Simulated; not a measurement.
# C10H20N2OZr: a spread of methods and bases, part 2 of 2

Gaussian basis; the settings change from run to run.

### Step 6. SPW92/def2-SVP

Options: charge +1, multiplicity 2, finite nuclei, relativity set to none.

Contents of in.yaml:

```yaml
crystal:
  periodic: [false, false, false]
  atoms:
    - {symbol: C, position_ang: [-2.916139, -1.879392, 0.598734]}
    - {symbol: O, position_ang: [-1.802250, -1.060687, 0.574641]}
    - {symbol: Zr, position_ang: [-0.185500, -0.202940, -0.089129]}
    - {symbol: N, position_ang: [-0.503343, 1.812066, -0.301874]}
    - {symbol: C, position_ang: [-0.320903, 2.854156, -1.269678]}
    - {symbol: C, position_ang: [-1.175318, 2.305242, 0.882123]}
    - {symbol: N, position_ang: [1.099365, -0.276321, 1.519872]}
    - {symbol: C, position_ang: [2.134799, 0.675806, 1.814513]}
    - {symbol: C, position_ang: [1.248891, -1.492039, 2.274279]}
    - {symbol: C, position_ang: [-0.031116, -0.252573, -2.653081]}
    - {symbol: C, position_ang: [1.284141, -0.084908, -2.158350]}
    - {symbol: C, position_ang: [1.643381, -1.257672, -1.465605]}
    - {symbol: C, position_ang: [0.543067, -2.141410, -1.512643]}
    - {symbol: C, position_ang: [-0.485337, -1.522644, -2.259227]}
    - {symbol: H, position_ang: [-2.909947, -2.594970, -0.235196]}
    - {symbol: H, position_ang: [-2.955915, -2.453944, 1.532575]}
    - {symbol: H, position_ang: [-3.838666, -1.289813, 0.528631]}
    - {symbol: H, position_ang: [0.196202, 2.483822, -2.155214]}
    - {symbol: H, position_ang: [-1.281040, 3.284673, -1.596010]}
    - {symbol: H, position_ang: [0.274893, 3.684986, -0.860100]}
    - {symbol: H, position_ang: [-1.322291, 1.507044, 1.620623]}
    - {symbol: H, position_ang: [-0.592080, 3.094173, 1.380707]}
    - {symbol: H, position_ang: [-2.168332, 2.718730, 0.650152]}
    - {symbol: H, position_ang: [3.140071, 0.291146, 1.571263]}
    - {symbol: H, position_ang: [1.983839, 1.596896, 1.245976]}
    - {symbol: H, position_ang: [2.147058, 0.941077, 2.883465]}
    - {symbol: H, position_ang: [1.209717, -1.303542, 3.358493]}
    - {symbol: H, position_ang: [0.444571, -2.198098, 2.043235]}
    - {symbol: H, position_ang: [2.207436, -1.999293, 2.070616]}
    - {symbol: H, position_ang: [-0.594642, 0.473737, -3.219706]}
    - {symbol: H, position_ang: [1.906723, 0.788527, -2.287354]}
    - {symbol: H, position_ang: [2.583066, -1.439353, -0.965555]}
    - {symbol: H, position_ang: [0.495652, -3.121063, -1.057922]}
    - {symbol: H, position_ang: [-1.460052, -1.941447, -2.463252]}
basis:
  gaussian: {orbitals: def2-SVP, nuclear_model: gaussian}
total_charge: 1
magnetization: {spin_polarized: true, initial_magnetization: 1}
hamiltonian: {xc: {name: SPW92}, pseudopotentials: {relativity: none}}
output: {forces: true}
```

Command:

```bash
dft run in.yaml --threads 11 --pin off --events-out ev --progress --plain --max-ram 120832MiB --backend cuda --devices 0, --max-vram 75GiB
```

Standard output (excerpt; [...] marks lines left out):

```text
Functional definition: SPW92
  name "SPW92"
  cite "Dirac, Proc. Camb. Phil. Soc. 26, 376 (1930) doi:10.1017/S0305004100016108"
  cite "Slater, Phys. Rev. 81, 385 (1951) doi:10.1103/PhysRev.81.385"
  cite "Perdew & Wang, Phys. Rev. B 45, 13244 (1992) doi:10.1103/PhysRevB.45.13244"
[...]
3505 factors; their error is unknown
[...]
mean field -16847.69226810 eV, -619.1412710766 hartree, gradient 2.7e-5 eV, S^2 0.754366; 4 other end points of the search recorded, 0 dependent functions left out
[...]
reference -16847.69234523 eV, -619.1412739113 hartree; 57, 56 occupied and 256, 257 virtual orbitals, 3505 factors
Total energy: -16847.69234523 eV, -619.1412739113 hartree
Atom 0 at    -2.916139    -1.879392     0.598734 Å, force     0.319163     0.367717     0.040658 eV/Å
Atom 1 at    -1.802250    -1.060687     0.574641 Å, force     0.761637     0.374876    -0.303131 eV/Å
[...]
Atom 24 at     1.983839     1.596896     1.245976 Å, force    -0.079100     0.547614    -0.313920 eV/Å
Atom 25 at     2.147058     0.941077     2.883465 Å, force    -0.024062     0.064543     0.532745 eV/Å
Atom 26 at     1.209717    -1.303542     3.358493 Å, force     0.047893     0.153178     0.516159 eV/Å
Atom 27 at     0.444571    -2.198098     2.043235 Å, force    -0.451378    -0.386938    -0.149004 eV/Å
Atom 28 at     2.207436    -1.999293     2.070616 Å, force     0.480990    -0.091844    -0.117082 eV/Å
Atom 29 at    -0.594642     0.473737    -3.219706 Å, force    -0.384212     0.494920    -0.477624 eV/Å
Atom 30 at     1.906723     0.788527    -2.287354 Å, force     0.479498     0.601208    -0.173588 eV/Å
Atom 31 at     2.583066    -1.439353    -0.965555 Å, force     0.736402    -0.184769     0.249548 eV/Å
Atom 32 at     0.495652    -3.121063    -1.057922 Å, force    -0.022010    -0.718553     0.256043 eV/Å
Atom 33 at    -1.460052    -1.941447    -2.463252 Å, force    -0.670712    -0.327888    -0.198917 eV/Å
Dipole moment:     0.134275     0.314365     0.500276 e Å
```

Wall time 3.3 s (1 × H100 with 11 threads of AMD EPYC 7R13, shared host).

Largest force 1.886 eV/Å, ⟨S²⟩ 0.754.

### Step 7. BLYP/cc-pVTZ-DK

Options: unrestricted orbitals, a grid of angular degree 23.

in.yaml, as its differences from that of step 6:

```diff
@@ -38,6 +38,4 @@
 basis:
-  gaussian: {orbitals: def2-SVP, nuclear_model: gaussian}
-total_charge: 1
-magnetization: {spin_polarized: true, initial_magnetization: 1}
-hamiltonian: {xc: {name: SPW92}, pseudopotentials: {relativity: none}}
-output: {forces: true}
+  gaussian: {orbitals: cc-pVTZ-DK, final_grid: {core_spheres: 8, valence_spheres: 7, degree: 23}}
+magnetization: {spin_polarized: true, initial_magnetization: 0}
+hamiltonian: {xc: {name: BLYP}}
```

Same command.

Standard output:

```text
Functional definition: BLYP
  name "BLYP"
  cite "Becke, Phys. Rev. A 38, 3098 (1988) doi:10.1103/PhysRevA.38.3098"
  cite "Lee, Yang & Parr, Phys. Rev. B 37, 785 (1988) doi:10.1103/PhysRevB.37.785"
  parameter beta = 0.0042
  parameter a = 0.04918
  parameter b = 0.132
  parameter c = 0.2533
  parameter d = 0.349
  exchange = b88_x(beta = beta)
  correlation = lyp_c(a = a, b = b, c = c, d = d)
3913 factors; their error is unknown
mean field evaluation 1: about -113598.7154 eV, gradient 1.1e2 eV
mean field evaluation 2: about -113288.5726 eV, gradient 2.7e2 eV
mean field evaluation 4: about -113646.3793 eV, gradient 3.9e1 eV
mean field evaluation 8: about -113652.1571 eV, gradient 9.9e-1 eV
mean field evaluation 16: about -113652.0683 eV, gradient 8.1e-3 eV
mean field -113652.06830307 eV, -4176.6364739990 hartree, gradient 6.3e-6 eV, S^2 0.000000; 0 other end points of the search recorded, 0 dependent functions left out
reference -113652.06884238 eV, -4176.6364938182 hartree; 71, 71 occupied and 676, 676 virtual orbitals, 3913 factors
Total energy: -113652.06884238 eV, -4176.6364938182 hartree
Relativity: scalar
```

Run time: 4.3 s. Hardware: 1 × H100 with 11 threads of AMD EPYC 7R13, shared host.

⟨S²⟩ 0.000.

### Step 8. B2GP-PLYP/def2-mTZVPP

in.yaml, as its differences from that of step 7:

```diff
@@ -38,4 +38,3 @@
 basis:
-  gaussian: {orbitals: cc-pVTZ-DK, final_grid: {core_spheres: 8, valence_spheres: 7, degree: 23}}
-magnetization: {spin_polarized: true, initial_magnetization: 0}
-hamiltonian: {xc: {name: BLYP}}
+  gaussian: {orbitals: def2-mTZVPP}
+hamiltonian: {xc: {name: B2GP-PLYP}}
```

Launched as before.

Standard output (excerpt; [...] marks lines left out):

```text
Functional definition: B2GP-PLYP
  name "B2GP-PLYP"
  cite "Karton, Tarnopolsky, Lamère, Schatz & Martin, J. Phys. Chem. A 112, 12868 (2008) doi:10.1021/jp801805p"
  cite "Becke, Phys. Rev. A 38, 3098 (1988) doi:10.1103/PhysRevA.38.3098"
  cite "Lee, Yang & Parr, Phys. Rev. B 37, 785 (1988) doi:10.1103/PhysRevB.37.785"
[...]
3754 factors; integrals over basis functions are off by at most 1.2e-3 eV
[...]
mean field -16961.94135808 eV, -623.3398476928 hartree, gradient 4.5e-6 eV, S^2 0.000000; 0 other end points of the search recorded, 0 dependent functions left out
13 core orbitals not correlated: weight in the atoms' cores, before any rotation towards them, 1.000 or more for the frozen orbitals, at most 0.000 for the correlated occupied ones
reference -16961.94156640 eV, -623.3398553482 hartree; 44, 44 occupied and 338, 338 virtual orbitals, 3754 factors
second order -74.47436299 eV of doubles, -0.00000000 eV of singles
Total energy: -16988.75233708 eV, -624.3251329976 hartree
```

It took 2.7 s on 1 × H100 with 11 threads of AMD EPYC 7R13, shared host; peak host memory 2.4 GiB.

### Step 9. B97/def2-mTZVP

This run has a grid of angular degree 11.

in.yaml, as its differences from that of step 8:

```diff
@@ -38,3 +38,3 @@
 basis:
-  gaussian: {orbitals: def2-mTZVPP}
-hamiltonian: {xc: {name: B2GP-PLYP}}
+  gaussian: {orbitals: def2-mTZVP, final_grid: {core_spheres: 5, valence_spheres: 4, degree: 11}}
+hamiltonian: {xc: {name: B97}}
```

The command is unchanged.

Standard output (excerpt; [...] marks lines left out):

```text
Functional definition: B97
  name "B97"
  cite "Becke, J. Chem. Phys. 107, 8554 (1997) doi:10.1063/1.475007"
[...]
      + integral(e_c_pw_opposite_spin*poly(b97_u_opposite, cos0, cos1, cos2))
3503 factors; their error is unknown
[...]
mean field -17006.10103293 eV, -624.9626858109 hartree, gradient 3.3e-5 eV, S^2 0.000000; 0 other end points of the search recorded, 0 dependent functions left out
reference -17006.10105791 eV, -624.9626867287 hartree; 57, 57 occupied and 288, 288 virtual orbitals, 3503 factors
Total energy: -17006.10105791 eV, -624.9626867287 hartree
```

Run time: 1.8 s. Hardware: 1 × H100 with 11 threads of AMD EPYC 7R13, shared host.

### Step 10. rPW86-PBE/def2-TZVPD

Set apart from the defaults: D3(BJ) with three-body dispersion.

in.yaml, as its differences from that of step 9:

```diff
@@ -38,3 +38,4 @@
 basis:
-  gaussian: {orbitals: def2-mTZVP, final_grid: {core_spheres: 5, valence_spheres: 4, degree: 11}}
-hamiltonian: {xc: {name: B97}}
+  gaussian: {orbitals: def2-TZVPD}
+hamiltonian: {xc: {name: rPW86-PBE}, dispersion: d3bjatm}
+output: {forces: true}
```

Launched as before.

Standard output (excerpt; [...] marks lines left out):

```text
Functional definition: rPW86-PBE
  name "rPW86-PBE"
  cite "Murray, Lee & Langreth, J. Chem. Theory Comput. 5, 2754 (2009) doi:10.1021/ct900365q"
  cite "Perdew, Burke & Ernzerhof, Phys. Rev. Lett. 77, 3865 (1996) doi:10.1103/PhysRevLett.77.3865"
  parent pbe
[...]
3623 factors; their error is unknown
[...]
mean field -17050.96433541 eV, -626.6113817675 hartree, gradient 5.4e-5 eV, S^2 0.000000; 0 other end points of the search recorded, 0 dependent functions left out
[...]
reference -17050.96456665 eV, -626.6113902654 hartree; 57, 57 occupied and 647, 647 virtual orbitals, 3623 factors
Total energy: -17052.06796319 eV, -626.6519393406 hartree
Atom 0 at    -2.916139    -1.879392     0.598734 Å, force    -0.488267    -0.347391     0.028130 eV/Å
Atom 1 at    -1.802250    -1.060687     0.574641 Å, force     0.012534     0.144858     0.257787 eV/Å
[...]
Atom 24 at     1.983839     1.596896     1.245976 Å, force    -0.003237     0.116289    -0.066284 eV/Å
Atom 25 at     2.147058     0.941077     2.883465 Å, force     0.019555     0.042579     0.154766 eV/Å
Atom 26 at     1.209717    -1.303542     3.358493 Å, force     0.004661     0.015765     0.161228 eV/Å
Atom 27 at     0.444571    -2.198098     2.043235 Å, force    -0.087001    -0.092616    -0.024385 eV/Å
Atom 28 at     2.207436    -1.999293     2.070616 Å, force     0.138056    -0.082678    -0.018015 eV/Å
Atom 29 at    -0.594642     0.473737    -3.219706 Å, force    -0.057903     0.079432    -0.073182 eV/Å
Atom 30 at     1.906723     0.788527    -2.287354 Å, force     0.073316     0.096222    -0.026626 eV/Å
Atom 31 at     2.583066    -1.439353    -0.965555 Å, force     0.113627    -0.026630     0.045149 eV/Å
Atom 32 at     0.495652    -3.121063    -1.057922 Å, force    -0.002717    -0.115426     0.045750 eV/Å
Atom 33 at    -1.460052    -1.941447    -2.463252 Å, force    -0.111127    -0.054006    -0.030732 eV/Å
Dipole moment:    -0.078963    -0.027255    -0.038211 e Å
```

Run time: 4.4 s. Hardware: 1 × H100 with 11 threads of AMD EPYC 7R13, shared host.

Largest force 0.600 eV/Å, dipole 0.44 D.

### Step 11. The runs in one table

| level | charge | multiplicity | geometry | functions | energy (eV) | time |
| --- | --- | --- | --- | --- | --- | --- |
| RPBE/ANO-RCC-VTZP | 0 | 1 | relaxed | 738 | -113654.565 | 1.8 min |
| RPBE/def2-SVPD | 0 | 1 | relaxed | 457 | -17003.600 | 6 s |
| SPW92/x2c-TZVPPall | 0 | 1 | relaxed | 762 | -113399.185 | 14 s |
| B3LYP/def2-TZVP | 0 | 1 | relaxed | 563 | -17015.923 | 2.7 s |
| SPW92/def2-SVP | 1 | 2 | relaxed | 313 | -16847.692 | 3.3 s |
| BLYP/cc-pVTZ-DK | 0 | 1 | relaxed | 747 | -113652.069 | 4.3 s |
| B2GP-PLYP/def2-mTZVPP | 0 | 1 | relaxed | 395 | -16988.752 | 2.7 s |
| B97/def2-mTZVP | 0 | 1 | relaxed | 345 | -17006.101 | 1.8 s |
| rPW86-PBE/def2-TZVPD | 0 | 1 | relaxed | 704 | -17052.068 | 4.4 s |

### Step 12. What came out

The summary covers parts 1 to 2.

| quantity | value |
| --- | --- |
| runs | 9 |
| quickest | B97/def2-mTZVP, 1.8 s |
| slowest | RPBE/ANO-RCC-VTZP, 1.8 min |
| spread of total energies, same state and geometry | 96665.8 eV |
| dipole, same state and geometry | 0.43 to 0.51 D |

RPBE/ANO-RCC-VTZP took 60 times as long as B97/def2-mTZVP. The jobs differ in tasks and options as well as level. The totals spread over 96666 eV; they can't be compared across methods or bases. Some of these runs are scalar-relativistic and others not, which shifts the totals of all-electron atoms past neon by eV; core potentials, where a basis has them, take the core out of the total altogether. At the PBE0-D4/def2-TZVP geometry and in the same state, runs without warnings or point charges leave forces up to 0.74 eV/Å (RPBE/def2-SVPD). At that geometry and state the dipole changes by 18 % between the lowest and highest value.
